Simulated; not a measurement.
## GeCN2 under changes of volume

One of the cells (13.716 Å³/atom); the others are scaled copies at fixed shape and fractional positions:

```
CELL_PARAMETERS angstrom
1.79379 1.03565 4.92196
-1.79379 1.03565 4.92196
0.00000 -2.07129 4.92196
ATOMIC_POSITIONS crystal
Ge 0.00000 0.00000 0.00000
N 0.58390 0.58390 0.58390
N 0.41610 0.41610 0.41610
C 0.50000 0.50000 0.50000
```

The cell comes from a database or a generator and needn't be the stable form of this composition.

```yaml
Program: an electronic-structure code
Functional: r2SCAN
Potentials_or_basis: all-electron LAPW, scalar-relativistic
Cutoff: 671 eV (chosen from the basis error)
Basis_error_allowed: 0.002 eV/atom
k_mesh: 9 × 9 × 9
Occupations: fermi-dirac, width 0.05 eV
Spin: no spin polarisation
```

| volume (Å³/atom) | energy over the lowest point (meV/atom) | pressure (GPa) | gap on the mesh (eV) | largest force (eV/Å) |
| --- | --- | --- | --- | --- |
| 12.893 | ? | ? | ? | ? |
| 13.167 | 1.31 | 2.3 | 1.10 | 0.661 |
| 13.441 | 0.00 | -0.7 | 1.16 | 0.038 |
| 13.716 | 3.50 | -3.4 | 1.21 | 0.543 |
| 13.990 | 11.36 | -5.8 | 1.25 | 1.084 |
| 14.264 | 23.15 | -8.0 | 1.30 | 1.589 |
| 14.538 | 38.52 | -10.0 | 1.34 | 2.059 |

Task: What does the run at 12.893 Å³/atom give?

Result: Energy over the lowest point 7.91 meV/atom; pressure 5.5 GPa; gap on the mesh 1.05 eV; largest force 1.329 eV/Å.

Worked out: A Birch-Murnaghan fit of order 3 (a polynomial in V^(-2/3)) to the other rows has its minimum at 13.38 Å³/atom with B0 = V·E''(V) = 140 GPa and B' = 3.8 at fixed shape and positions, which overstates the stiffness. It gives 7.92 meV/atom at 12.893 Å³/atom, against the run's 7.91, and -dE/dV = 5.5 GPa, against 5.5. A straight line through the other rows of the gap, of slope 2.4 eV per unit of ln V, extrapolates to 1.06 eV, against the run's 1.05.

Energies are extrapolated to zero smearing.

Caveats: an odd mesh through Γ misses points on the zone boundary, where band edges often lie; forces of over 1 eV/Å show positions far from the minimum, so gaps and moduli don't describe the material at rest (some runs). Spin-orbit coupling on Ge is left out.

Timing: 7 timed runs behind this (r2SCAN single point; inputs of 4 atoms) took 69 to 74 s of wall time each (median 71 s), on 2 threads of Arm Neoverse V1. Launch command: `dft run input.yaml --threads 2 --pin off --max-ram 6144MiB --backend cpu --events-out ev --progress --plain --runs-dir out`. The hosts were shared, and the program was a development build.
